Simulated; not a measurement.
# K2RbSrBr5: one candidate of a structure search, part 2 of 3

Where does this trial cell of K2RbSrBr5 go when cell and atoms are let free?

DFT PBE, scalar-relativistic, plane waves, PAW. The steps go on from the part before.

## (3) A loose first relaxation

input.yaml

```yaml
crystal:
  lattice:
    - [5.30545721, 0.0, 0.0]
    - [0.0, 5.30545721, 0.0]
    - [0.0, 0.0, 10.4316944]
  atoms:
    - { symbol: K, position: [0.0, 0.0, 0.24521101] }
    - { symbol: K, position: [0.0, 0.0, 0.75478899] }
    - { symbol: Rb, position: [0.5, 0.5, 0.0] }
    - { symbol: Sr, position: [0.5, 0.5, 0.5] }
    - { symbol: Br, position: [0.0, 0.5, 0.192165] }
    - { symbol: Br, position: [0.0, 0.5, 0.807835] }
    - { symbol: Br, position: [0.5, 0.0, 0.192165] }
    - { symbol: Br, position: [0.5, 0.0, 0.807835] }
    - { symbol: Br, position: [0.0, 0.0, 0.5] }
basis:
  ecutwfc: 420
kpoints:
  mp_grid: { grid: [4, 4, 2] }
hamiltonian:
  xc: pbe
scf:
  occupations: { method: gaussian, width: 0.1 }
  lower_state_search: "off"
output:
  forces: true
  stress: true
  eigenvalues: true
relax:
  adjacent_minimum: "off"
  f_tol: 0.04
  max_steps: 70
  cell: { stress_tol: 0.4 }
```

On the command line:

```
> dft run input.yaml --threads 1 --pin off --max-ram 2560MiB --backend cpu --events-out ev --progress --plain --runs-dir out
```

The program printed:

```text
Warning: RAYON_NUM_THREADS=1 ignored (pool sized by the plan → 1); use --threads N
[... 11 set-up lines as earlier in the session ...]
Crystal: 9 atoms, lattice volume = 293.630 Å³
Basis set: ecut = 420 eV, 5755 PW (Γ), exchange–correlation on 72×72×144 points (8 copies of the dense FFT grid, shifted against one another)
Bands: 45, of which v1, the nominal top of the filled ones, is band 36 counted from 1 (35 counted from 0)
[... 2 set-up lines as earlier in the session ...]
k-points: 12 of 32
[... 12 set-up lines as earlier in the session ...]
SCF iter   1: F=—  HF=-23813.710917 eV  |F-HF|=—  |Δ(HF+E_count)|=         —  Δρ=1.33e-3  dr2=2.13e-2  ethr=1.77e-3  ⟨swp⟩=12.7  Hψ=3282  notcnv=0
preconditioner: auto → Resta (q_TF=auto, 2.158 Å⁻¹)  ε∞=3.6  [insulator: Δε(μ)=1.414 eV  Ē_g=10.296 eV  σ=0.100 eV  W_gap=1.00  n_scr=46 (ndim 8)  ℏωp=16.5 eV  f_vac=0.042  D(μ)=0.00/eV (n_scr^D=0)  ε∞_Penn≈3.6]
SCF iter   2: F=—  HF=-23813.716252 eV  |F-HF|=—  |Δ(HF+E_count)|=   5.33e-3  Δρ=7.34e-4  dr2=4.51e-3  ethr=2.96e-5  ⟨swp⟩=2.1  Hψ=857  notcnv=0
SCF iter   3: F=—  HF=-23813.715454 eV  |F-HF|=—  |Δ(HF+E_count)|=   7.98e-4  Δρ=3.51e-4  dr2=1.16e-3  ethr=6.26e-6  ⟨swp⟩=2.1  Hψ=726  notcnv=0
SCF iter   4: F=—  HF=-23813.715419 eV  |F-HF|=—  |Δ(HF+E_count)|=   3.56e-5  Δρ=1.17e-4  dr2=1.25e-4  ethr=1.61e-6  ⟨swp⟩=2.5  Hψ=824  notcnv=0
SCF iter   5: F=—  HF=-23813.715438 eV  |F-HF|=—  |Δ(HF+E_count)|=   1.90e-5  Δρ=3.76e-5  dr2=1.04e-5  ethr=1.74e-7  ⟨swp⟩=2.1  Hψ=841  notcnv=0
SCF iter   6: F=—  HF=-23813.715479 eV  |F-HF|=—  |Δ(HF+E_count)|=   4.12e-5  Δρ=1.27e-5  dr2=8.06e-7  ethr=1.45e-8  ⟨swp⟩=2.0  Hψ=925  notcnv=0
SCF iter   7: F=-23813.715479 eV  HF=-23813.715479 eV  |F-HF|=3.86e-8  |Δ(HF+E_count)|=   5.41e-7  Δρ=2.74e-6  dr2=2.82e-8  ethr=1.39e-10  ⟨swp⟩=10.9  Hψ=3148  notcnv=0
SCF 1 converged in 7 iterations: F = -23813.715479 eV  dr2 = 2.82e-8
relax step   1: F+E_penalty+E_count = -23813.71547947 eV  Δ(F+E_penalty+E_count) = +0.000e0 eV  max|allowed force component| = 1.017e0 eV/Å  Δτ_max = 0.0000 Å  P = +7.910 GPa  Ω = 293.630 Å³  (7 SCF iters, dr2 threshold 1.00e-7 eV, accepted)
Crystal: 9 atoms, lattice volume = 327.247 Å³
Basis set: ecut = 420 eV, 6391 PW (Γ), exchange–correlation on 72×72×144 points (8 copies of the dense FFT grid, shifted against one another)
Initial density: handed on by an earlier stage of this run
Initial wavefunctions: those handed on with the density
iter 1 solved again at ethr=3.62e-4 eV; its pass at ethr=3.10e-3 eV (dr2=2.60e-1 eV) is discarded
SCF iter   1: F=—  HF=-23815.396388 eV  |F-HF|=—  |Δ(HF+E_count)|=         —  Δρ=6.26e-3  dr2=2.59e-1  ethr=3.62e-4  ⟨swp⟩=1.2  Hψ=3113  notcnv=0
preconditioner: auto → Resta (q_TF=auto, 2.120 Å⁻¹)  ε∞=3.4  [insulator: Δε(μ)=1.747 eV  Ē_g=10.125 eV  σ=0.100 eV  W_gap=1.00  n_scr=54 (ndim 8)  ℏωp=15.6 eV  f_vac=0.068  D(μ)=0.00/eV (n_scr^D=0)  ε∞_Penn≈3.4]
SCF iter   2: F=—  HF=-23815.323853 eV  |F-HF|=—  |Δ(HF+E_count)|=   7.25e-2  Δρ=2.37e-3  dr2=3.16e-2  ethr=3.60e-4  ⟨swp⟩=2.1  Hψ=899  notcnv=0
SCF iter   3: F=—  HF=-23815.315451 eV  |F-HF|=—  |Δ(HF+E_count)|=   8.40e-3  Δρ=8.80e-4  dr2=3.89e-3  ethr=4.39e-5  ⟨swp⟩=2.0  Hψ=722  notcnv=0
SCF iter   4: F=—  HF=-23815.315489 eV  |F-HF|=—  |Δ(HF+E_count)|=   3.80e-5  Δρ=1.54e-4  dr2=1.59e-4  ethr=5.40e-6  ⟨swp⟩=2.1  Hψ=860  notcnv=0
SCF iter   5: F=—  HF=-23815.316144 eV  |F-HF|=—  |Δ(HF+E_count)|=   6.55e-4  Δρ=4.39e-5  dr2=1.34e-5  ethr=2.21e-7  ⟨swp⟩=2.0  Hψ=811  notcnv=0
SCF iter   6: F=—  HF=-23815.316158 eV  |F-HF|=—  |Δ(HF+E_count)|=   1.34e-5  Δρ=1.27e-5  dr2=1.16e-6  ethr=1.86e-8  ⟨swp⟩=2.0  Hψ=866  notcnv=0
SCF iter   7: F=-23815.316159 eV  HF=-23815.316159 eV  |F-HF|=7.10e-8  |Δ(HF+E_count)|=   1.50e-6  Δρ=3.58e-6  dr2=6.62e-8  ethr=1.25e-9  ⟨swp⟩=8.6  Hψ=2479  notcnv=0
SCF 2 converged in 7 iterations: F = -23815.316159 eV  dr2 = 6.62e-8
relax step   2: F+E_penalty+E_count = -23815.31615930 eV  Δ(F+E_penalty+E_count) = -1.601e0 eV  max|allowed force component| = 6.719e-1 eV/Å  Δτ_max = 0.1079 Å  P = +3.608 GPa  Ω = 327.247 Å³  energy of the carried Pulay correction = -1.330e-3 eV  (7 SCF iters, dr2 threshold 9.00e-7 eV, accepted)
Crystal: 9 atoms, lattice volume = 353.894 Å³
Basis set: ecut = 420 eV, 6871 PW (Γ), exchange–correlation on 72×72×144 points (8 copies of the dense FFT grid, shifted against one another)
iter 1 solved again at ethr=7.20e-4 eV; its pass at ethr=3.10e-3 eV (dr2=5.18e-1 eV) is discarded
SCF iter   1: F=—  HF=-23816.501399 eV  |F-HF|=—  |Δ(HF+E_count)|=         —  Δρ=9.05e-3  dr2=5.23e-1  ethr=7.20e-4  ⟨swp⟩=1.0  Hψ=3067  notcnv=0
preconditioner: auto → Resta (q_TF=auto, 2.092 Å⁻¹)  ε∞=3.2  [insulator: Δε(μ)=2.289 eV  Ē_g=10.202 eV  σ=0.100 eV  W_gap=1.00  n_scr=46 (ndim 8)  ℏωp=15.0 eV  f_vac=0.072  D(μ)=0.00/eV (n_scr^D=0)  ε∞_Penn≈3.2]
SCF iter   2: F=—  HF=-23816.349986 eV  |F-HF|=—  |Δ(HF+E_count)|=   1.51e-1  Δρ=3.10e-3  dr2=5.07e-2  ethr=7.20e-4  ⟨swp⟩=2.1  Hψ=935  notcnv=0
SCF iter   3: F=—  HF=-23816.337247 eV  |F-HF|=—  |Δ(HF+E_count)|=   1.27e-2  Δρ=1.11e-3  dr2=5.78e-3  ethr=7.04e-5  ⟨swp⟩=2.0  Hψ=927  notcnv=0
SCF iter   4: F=—  HF=-23816.336898 eV  |F-HF|=—  |Δ(HF+E_count)|=   3.49e-4  Δρ=1.56e-4  dr2=1.89e-4  ethr=8.03e-6  ⟨swp⟩=2.0  Hψ=832  notcnv=0
SCF iter   5: F=—  HF=-23816.337169 eV  |F-HF|=—  |Δ(HF+E_count)|=   2.71e-4  Δρ=5.16e-5  dr2=1.97e-5  ethr=2.63e-7  ⟨swp⟩=2.0  Hψ=819  notcnv=0
SCF iter   6: F=—  HF=-23816.337185 eV  |F-HF|=—  |Δ(HF+E_count)|=   1.60e-5  Δρ=1.37e-5  dr2=1.34e-6  ethr=2.74e-8  ⟨swp⟩=2.0  Hψ=868  notcnv=0
SCF iter   7: F=-23816.337187 eV  HF=-23816.337187 eV  |F-HF|=1.03e-7  |Δ(HF+E_count)|=   2.03e-6  Δρ=4.51e-6  dr2=1.12e-7  ethr=1.25e-9  ⟨swp⟩=8.7  Hψ=2590  notcnv=0
SCF 3 converged in 7 iterations: F = -23816.337187 eV  dr2 = 1.12e-7
relax step   3: F+E_penalty+E_count = -23816.33718717 eV  Δ(F+E_penalty+E_count) = -1.021e0 eV  max|allowed force component| = 3.929e-1 eV/Å  Δτ_max = 0.1747 Å  P = +0.999 GPa  Ω = 353.894 Å³  energy of the carried Pulay correction = -2.286e-3 eV  (7 SCF iters, dr2 threshold 9.00e-7 eV, accepted)
Crystal: 9 atoms, lattice volume = 363.014 Å³
Basis set: ecut = 420 eV, 7053 PW (Γ), exchange–correlation on 72×72×144 points (8 copies of the dense FFT grid, shifted against one another)
iter 1 solved again at ethr=7.56e-4 eV; its pass at ethr=3.10e-3 eV (dr2=5.44e-1 eV) is discarded
SCF iter   1: F=—  HF=-23816.936444 eV  |F-HF|=—  |Δ(HF+E_count)|=         —  Δρ=9.31e-3  dr2=5.48e-1  ethr=7.56e-4  ⟨swp⟩=1.0  Hψ=2990  notcnv=0
preconditioner: auto → Resta (q_TF=auto, 2.083 Å⁻¹)  ε∞=3.0  [insulator: Δε(μ)=2.416 eV  Ē_g=10.383 eV  σ=0.100 eV  W_gap=1.00  n_scr=46 (ndim 8)  ℏωp=14.8 eV  f_vac=0.061  D(μ)=0.00/eV (n_scr^D=0)  ε∞_Penn≈3.0]
SCF iter   2: F=—  HF=-23816.775297 eV  |F-HF|=—  |Δ(HF+E_count)|=   1.61e-1  Δρ=3.02e-3  dr2=4.80e-2  ethr=7.56e-4  ⟨swp⟩=2.3  Hψ=938  notcnv=0
SCF iter   3: F=—  HF=-23816.762914 eV  |F-HF|=—  |Δ(HF+E_count)|=   1.24e-2  Δρ=1.03e-3  dr2=4.60e-3  ethr=6.67e-5  ⟨swp⟩=2.0  Hψ=920  notcnv=0  defer=1
SCF iter   4: F=—  HF=-23816.762329 eV  |F-HF|=—  |Δ(HF+E_count)|=   5.85e-4  Δρ=1.25e-4  dr2=1.22e-4  ethr=6.39e-6  ⟨swp⟩=2.1  Hψ=823  notcnv=0  defer=1
SCF iter   5: F=—  HF=-23816.762769 eV  |F-HF|=—  |Δ(HF+E_count)|=   4.40e-4  Δρ=4.11e-5  dr2=1.20e-5  ethr=1.70e-7  ⟨swp⟩=2.0  Hψ=822  notcnv=0  defer=1
SCF iter   6: F=-23816.762776 eV  HF=-23816.762775 eV  |F-HF|=8.98e-7  |Δ(HF+E_count)|=   5.53e-6  Δρ=1.10e-5  dr2=7.36e-7  ethr=1.25e-9  ⟨swp⟩=7.8  Hψ=3212  notcnv=0
SCF 4 converged in 6 iterations: F = -23816.762776 eV  dr2 = 7.36e-7
relax step   4: F+E_penalty+E_count = -23816.76277567 eV  Δ(F+E_penalty+E_count) = -4.256e-1 eV  max|allowed force component| = 1.627e-1 eV/Å  Δτ_max = 0.1948 Å  P = -0.357 GPa  Ω = 363.014 Å³  energy of the carried Pulay correction = -2.596e-3 eV  (6 SCF iters, dr2 threshold 9.00e-7 eV, accepted)
Crystal: 9 atoms, lattice volume = 358.417 Å³
Basis set: ecut = 420 eV, 6973 PW (Γ), exchange–correlation on 72×72×144 points (8 copies of the dense FFT grid, shifted against one another)
iter 1 solved again at ethr=2.57e-4 eV; its pass at ethr=3.10e-3 eV (dr2=1.85e-1 eV) is discarded
SCF iter   1: F=—  HF=-23816.908446 eV  |F-HF|=—  |Δ(HF+E_count)|=         —  Δρ=5.39e-3  dr2=1.87e-1  ethr=2.57e-4  ⟨swp⟩=1.0  Hψ=3037  notcnv=0
preconditioner: auto → Resta (q_TF=auto, 2.088 Å⁻¹)  ε∞=3.0  [insulator: Δε(μ)=2.172 eV  Ē_g=10.574 eV  σ=0.100 eV  W_gap=1.00  n_scr=50 (ndim 8)  ℏωp=14.9 eV  f_vac=0.051  D(μ)=0.00/eV (n_scr^D=0)  ε∞_Penn≈3.0]
SCF iter   2: F=—  HF=-23816.854982 eV  |F-HF|=—  |Δ(HF+E_count)|=   5.35e-2  Δρ=1.78e-3  dr2=1.64e-2  ethr=2.57e-4  ⟨swp⟩=2.0  Hψ=940  notcnv=0
SCF iter   3: F=—  HF=-23816.851042 eV  |F-HF|=—  |Δ(HF+E_count)|=   3.94e-3  Δρ=5.99e-4  dr2=1.69e-3  ethr=2.28e-5  ⟨swp⟩=2.1  Hψ=788  notcnv=0
SCF iter   4: F=—  HF=-23816.850858 eV  |F-HF|=—  |Δ(HF+E_count)|=   1.84e-4  Δρ=7.64e-5  dr2=4.06e-5  ethr=2.34e-6  ⟨swp⟩=2.0  Hψ=801  notcnv=0
SCF iter   5: F=—  HF=-23816.851691 eV  |F-HF|=—  |Δ(HF+E_count)|=   8.33e-4  Δρ=1.98e-5  dr2=2.43e-6  ethr=5.63e-8  ⟨swp⟩=2.1  Hψ=930  notcnv=0
SCF iter   6: F=-23816.851692 eV  HF=-23816.851692 eV  |F-HF|=2.71e-8  |Δ(HF+E_count)|=   1.34e-6  Δρ=5.41e-6  dr2=1.72e-7  ethr=1.25e-9  ⟨swp⟩=9.7  Hψ=2798  notcnv=0
SCF 5 converged in 6 iterations: F = -23816.851692 eV  dr2 = 1.72e-7
relax step   5: F+E_penalty+E_count = -23816.85169249 eV  Δ(F+E_penalty+E_count) = -8.892e-2 eV  max|allowed force component| = 1.207e-1 eV/Å  Δτ_max = 0.1410 Å  P = -0.735 GPa  Ω = 358.417 Å³  energy of the carried Pulay correction = -2.441e-3 eV  (6 SCF iters, dr2 threshold 9.00e-7 eV, accepted)
Crystal: 9 atoms, lattice volume = 342.823 Å³
Basis set: ecut = 420 eV, 6689 PW (Γ), exchange–correlation on 72×72×144 points (8 copies of the dense FFT grid, shifted against one another)
iter 1 solved again at ethr=3.83e-5 eV; its pass at ethr=3.10e-3 eV (dr2=2.76e-2 eV) is discarded
SCF iter   1: F=—  HF=-23816.904131 eV  |F-HF|=—  |Δ(HF+E_count)|=         —  Δρ=1.49e-3  dr2=2.81e-2  ethr=3.83e-5  ⟨swp⟩=2.0  Hψ=2580  notcnv=0
preconditioner: auto → Resta (q_TF=auto, 2.103 Å⁻¹)  ε∞=3.0  [insulator: Δε(μ)=2.218 eV  Ē_g=10.764 eV  σ=0.100 eV  W_gap=1.00  n_scr=46 (ndim 8)  ℏωp=15.3 eV  f_vac=0.041  D(μ)=0.00/eV (n_scr^D=0)  ε∞_Penn≈3.0]
SCF iter   2: F=—  HF=-23816.896190 eV  |F-HF|=—  |Δ(HF+E_count)|=   7.94e-3  Δρ=6.08e-4  dr2=4.21e-3  ethr=3.83e-5  ⟨swp⟩=2.1  Hψ=800  notcnv=0
SCF iter   3: F=—  HF=-23816.894824 eV  |F-HF|=—  |Δ(HF+E_count)|=   1.37e-3  Δρ=2.54e-4  dr2=4.27e-4  ethr=5.85e-6  ⟨swp⟩=2.1  Hψ=790  notcnv=0
SCF iter   4: F=—  HF=-23816.895583 eV  |F-HF|=—  |Δ(HF+E_count)|=   7.60e-4  Δρ=5.06e-5  dr2=1.06e-5  ethr=5.92e-7  ⟨swp⟩=2.0  Hψ=924  notcnv=0
SCF iter   5: F=—  HF=-23816.895592 eV  |F-HF|=—  |Δ(HF+E_count)|=   8.75e-6  Δρ=1.48e-5  dr2=1.29e-6  ethr=1.25e-9  ⟨swp⟩=9.6  Hψ=2834  notcnv=0
SCF iter   6: F=-23816.895593 eV  HF=-23816.895593 eV  |F-HF|=5.99e-8  |Δ(HF+E_count)|=   8.84e-7  Δρ=3.24e-6  dr2=5.88e-8  ethr=1.25e-9  ⟨swp⟩=5.9  Hψ=2181  notcnv=0
SCF 6 converged in 6 iterations: F = -23816.895593 eV  dr2 = 5.88e-8
relax step   6: F+E_penalty+E_count = -23816.89559272 eV  Δ(F+E_penalty+E_count) = -4.390e-2 eV  max|allowed force component| = 2.809e-2 eV/Å  Δτ_max = 0.0122 Å  P = -0.128 GPa  Ω = 342.823 Å³  energy of the carried Pulay correction = -1.898e-3 eV  (6 SCF iters, dr2 threshold 9.00e-7 eV, accepted)
Basis set: ecut = 420 eV, 6689 PW (Γ), exchange–correlation on 80×80×144 points (8 copies of the dense FFT grid, shifted against one another)
Initial wavefunctions: pseudopotential atomic-orbital guess (no wavefunctions were taken with the density)
iter 1 solved again at ethr=7.34e-7 eV; its pass at ethr=3.10e-3 eV (dr2=5.29e-4 eV) is discarded
SCF iter   1: F=—  HF=-23816.902387 eV  |F-HF|=—  |Δ(HF+E_count)|=         —  Δρ=1.32e-4  dr2=6.92e-6  ethr=7.34e-7  ⟨swp⟩=4.0  Hψ=4514  notcnv=0
preconditioner: auto → Resta (q_TF=auto, 2.103 Å⁻¹)  ε∞=3.0  [insulator: Δε(μ)=2.310 eV  Ē_g=10.796 eV  σ=0.100 eV  W_gap=1.00  n_scr=46 (ndim 8)  ℏωp=15.3 eV  f_vac=0.046  D(μ)=0.00/eV (n_scr^D=0)  ε∞_Penn≈3.0]
SCF iter   2: F=—  HF=-23816.902359 eV  |F-HF|=—  |Δ(HF+E_count)|=   2.78e-5  Δρ=6.83e-5  dr2=1.75e-6  ethr=9.61e-9  ⟨swp⟩=2.5  Hψ=997  notcnv=0
SCF iter   3: F=—  HF=-23816.902332 eV  |F-HF|=—  |Δ(HF+E_count)|=   2.72e-5  Δρ=4.27e-6  dr2=1.92e-8  ethr=2.43e-9  ⟨swp⟩=2.0  Hψ=960  notcnv=0
SCF iter   4: F=-23816.902332 eV  HF=-23816.902332 eV  |F-HF|=1.72e-9  |Δ(HF+E_count)|=   5.62e-8  Δρ=7.27e-7  dr2=1.80e-9  ethr=8.00e-12  ⟨swp⟩=10.1  Hψ=2778  notcnv=0
SCF 7 converged in 4 iterations: F = -23816.902332 eV  dr2 = 1.80e-9
relax step   7: F+E_penalty+E_count = -23816.90233197 eV  Δ(F+E_penalty+E_count) = -6.739e-3 eV  max|allowed force component| = 2.802e-2 eV/Å  Δτ_max = 0.0000 Å  P = -0.085 GPa  Ω = 342.823 Å³  stress off target by 2.26e-1 GPa  SCF on the basis re-selected at this cell (its energy is not comparable with the rows above)  (4 SCF iters)
basis re-selected at this cell: Δ(F+E_penalty+E_count) = -6.739e-3 eV, ΔP = +0.043 GPa vs the last step (what re-selecting the basis moved, of the pressure what is left beyond the Pulay correction that the steps carried, after the strain that the cell walked since its last selection, with what the two solves' SCF thresholds leave and, on support functions, any second-order correction that the steps lacked; it is no measure of the basis error at this ecutwfc). The dense FFT grid was sized anew with the basis: this SCF ran on 40×40×72 points, the steps before it on 36×36×72, so part of this shift can come from that change (see relax.cell in the input reference). This SCF's stress stands 2.26e-1 GPa from its target on what of the cell is left free (relax.cell.stress_tol is 4.00e-1 GPa) and its largest allowed force component is 2.80e-2 eV/Å (relax.f_tol is 4.00e-2 eV/Å): within both
SCF converged after 4 iterations
Free energy (F): -23816.902332 eV
Harris-Foulkes:  -23816.902332 eV  (|F-HF|=1.72e-9)
Internal energy: -23816.902332 eV  (E = F + TS)
E sigma→0 (E₀):  -23816.902332 eV
Fermi energy:    3.503870 eV
--- Per-component energies (eV) ---
  E_band       = -548.939675
  E_kinetic    = 1611.077578
  E_local      = -3762.336060  (includes V_loc(G=0)·N_el)
  E_nonlocal   = 750.965251
  E_hartree    = 1096.444351
  E_xc         = -1898.072079
  E_vxc        = -1148.071037  (∫ρ·V_xc dr)
  E_paw        = -18109.439436  (= ΣΔE_a)
  E_vpaw       = -193.463204  (= ΣTr[D̂ρ^β])
  E_aug_tail   = -0.000010  (compensation charges beyond the density's cutoff)
  E_ewald      = -3505.541926
  E_smearing   = -0.000000  (= −TS)
  E_closure    = 0.000000  (closes the sum)
  Σ components = -23816.902332   (vs F -23816.902332, Δ=0.00e0)
--- Forces (eV/Å), atoms counted from 1 ---
  atom   1  K     -0.00000000     0.00000000     0.00331903
  atom   2  K     -0.00000000     0.00000000    -0.00331903
  atom   3  Rb    -0.00000000     0.00000000     0.00000000
  atom   4  Sr     0.00000000    -0.00000000     0.00000000
  atom   5  Br     0.00000000     0.00000000     0.02801908
  atom   6  Br     0.00000000     0.00000000    -0.02801908
  atom   7  Br     0.00000000     0.00000000     0.02801908
  atom   8  Br     0.00000000     0.00000000    -0.02801908
  atom   9  Br     0.00000000     0.00000000     0.00000000
  max |Σ_I F_I| component: 6.94e-18 eV/Å
--- Stress (GPa, compression-positive) ---
       -0.014287       0.000000       0.000000
        0.000000      -0.014287       0.000000
        0.000000       0.000000      -0.226263
  P = ⅓ Tr σ = -0.0849 GPa (-0.849 kbar)
--- Band table (eV; the first three rows and the last of 12) ---
  k-point 0: bands = ["-34.0941", "-26.0598", "-26.0408", "-23.7978", "-15.9849", "-15.9350", "-15.9350", "-10.8788", "-10.8216", "-10.6787", "-10.6547", "-10.1888", "-9.6421", "-9.6421", "-9.6141", "-9.6141", "-9.5601", "-9.3534", "-7.8879", "-7.8879", "-7.8500", "0.4492", "0.5730", "0.5730", "0.6474", "0.6474", "0.8675", "0.9385", "1.4250", "1.4250", "1.4260", "1.5882", "1.5882", "2.1204", "2.2533", "2.2533", "4.6558", "5.8665", "6.3584", "6.4134", "6.7556", "6.7556", "6.9553", "7.1749", "8.1141"]
  k-point 1: bands = ["-34.0941", "-26.0597", "-26.0410", "-23.7978", "-15.9849", "-15.9350", "-15.9350", "-10.8722", "-10.8266", "-10.6713", "-10.6622", "-10.1186", "-9.7659", "-9.6416", "-9.6416", "-9.6147", "-9.6147", "-9.2161", "-7.8879", "-7.8879", "-7.8502", "0.5487", "0.5487", "0.5894", "0.6815", "0.6815", "0.8309", "1.0822", "1.1699", "1.4158", "1.4158", "1.5732", "1.5732", "1.9248", "2.2736", "2.2736", "5.2489", "5.9719", "6.1404", "6.3781", "6.5970", "6.7175", "6.7175", "7.1399", "7.9249"]
  k-point 2: bands = ["-34.0941", "-26.0597", "-26.0407", "-23.7978", "-15.9846", "-15.9361", "-15.9349", "-10.9208", "-10.8807", "-10.7549", "-10.7166", "-10.2075", "-9.6411", "-9.6135", "-9.5723", "-9.4593", "-9.4312", "-9.3527", "-7.8883", "-7.8811", "-7.8575", "0.3185", "0.6511", "0.6645", "0.6646", "0.7185", "0.8285", "0.9683", "1.1973", "1.2551", "1.2650", "1.3821", "1.4610", "2.1603", "2.1959", "2.2409", "5.2407", "6.1226", "6.4766", "6.6240", "6.6592", "6.7634", "6.9652", "7.7015", "7.9196"]
  k-point 11: bands = ["-34.0940", "-26.0590", "-26.0403", "-23.7975", "-15.9838", "-15.9369", "-15.9369", "-10.9839", "-10.9839", "-10.9576", "-10.9576", "-10.1809", "-9.7864", "-9.3052", "-9.3052", "-9.2856", "-9.2856", "-9.2153", "-7.8818", "-7.8746", "-7.8746", "0.1393", "0.1608", "0.1962", "0.4938", "0.6994", "0.6994", "0.9412", "0.9412", "1.2930", "1.3132", "1.5546", "1.5577", "2.1058", "2.3330", "2.3330", "6.0188", "6.4228", "6.4228", "6.4478", "6.5899", "6.8978", "6.9419", "7.8255", "8.3201"]
--- Relaxed structure (6 steps of the walk, 6 accepted, 1 SCFs on fresh bases) ---
  F+E_penalty+E_count = -23816.90233197 eV   max|allowed force component| = 2.802e-2 eV/Å   (the final SCF, on the basis selected at the relaxed cell)
  cell:  # Å, volume = 342.8227 Å³
    - [5.967021382389259, 2.459705553952209e-33, 0.0]
    - [2.459705553952209e-33, 5.967021382389259, 0.0]
    - [0.0, 0.0, 9.628404590557444]
  atoms:
    - { symbol: K, position: [5.150508583629071e-34, -3.457410839986429e-34, 0.18864884869070203] }
    - { symbol: K, position: [2.1854605250388143e-34, -4.398966034105954e-35, 0.8113511513092979] }
    - { symbol: Rb, position: [0.5, 0.5, -5.912659493132755e-19] }
    - { symbol: Sr, position: [0.5, 0.5, 0.49999999999999994] }
    - { symbol: Br, position: [-1.025327767197397e-33, 0.5, 0.24117930962440087] }
    - { symbol: Br, position: [-9.555619305246849e-34, 0.5, 0.7588206903755988] }
    - { symbol: Br, position: [0.5, 1.074532534119005e-34, 0.24117930962440087] }
    - { symbol: Br, position: [0.5, 7.512274373430225e-35, 0.7588206903755988] }
    - { symbol: Br, position: [4.471284279437425e-34, 2.2372964786642035e-35, 0.49999999999999994] }
```

Wall time 23 s (1 thread of AMD EPYC 9R45 (Zen 5), shared host); peak memory 0.63 GiB.

Relaxation path:

```csv
step,E - E(step 1) (eV/cell),largest force component (eV/Å),pressure (GPa),volume (Å³)
1,0.0000,1.0172,7.91,293.63
2,-1.6007,0.6719,3.61,327.25
3,-2.6217,0.3929,1.00,353.89
4,-3.0473,0.1627,-0.36,363.01
5,-3.1362,0.1207,-0.74,358.42
6,-3.1801,0.0281,-0.13,342.82
7,-3.1869,0.0280,-0.08,342.82
```

Step 1 is the start. Step 7 repeats the geometry before it on a plane-wave basis chosen anew for that cell, so its energy need not be comparable with the rows above.

|  | before | after | change |
| --- | --- | --- | --- |
| a (Å) | 5.305 | 5.967 | +12.5 % |
| b (Å) | 5.305 | 5.967 | +12.5 % |
| c (Å) | 10.432 | 9.628 | -7.7 % |
| volume (Å³/atom) | 32.63 | 38.09 | +16.8 % |
| shortest distance (Å) | 2.658 | 2.998 | +12.8 % |
| space group (0.01 Å) | P4/mmm | P4/mmm | same |

Forces and stress were held to the start's 16 operations: a distortion of lower symmetry was not tested.

(Continued in part 3 of 3.)
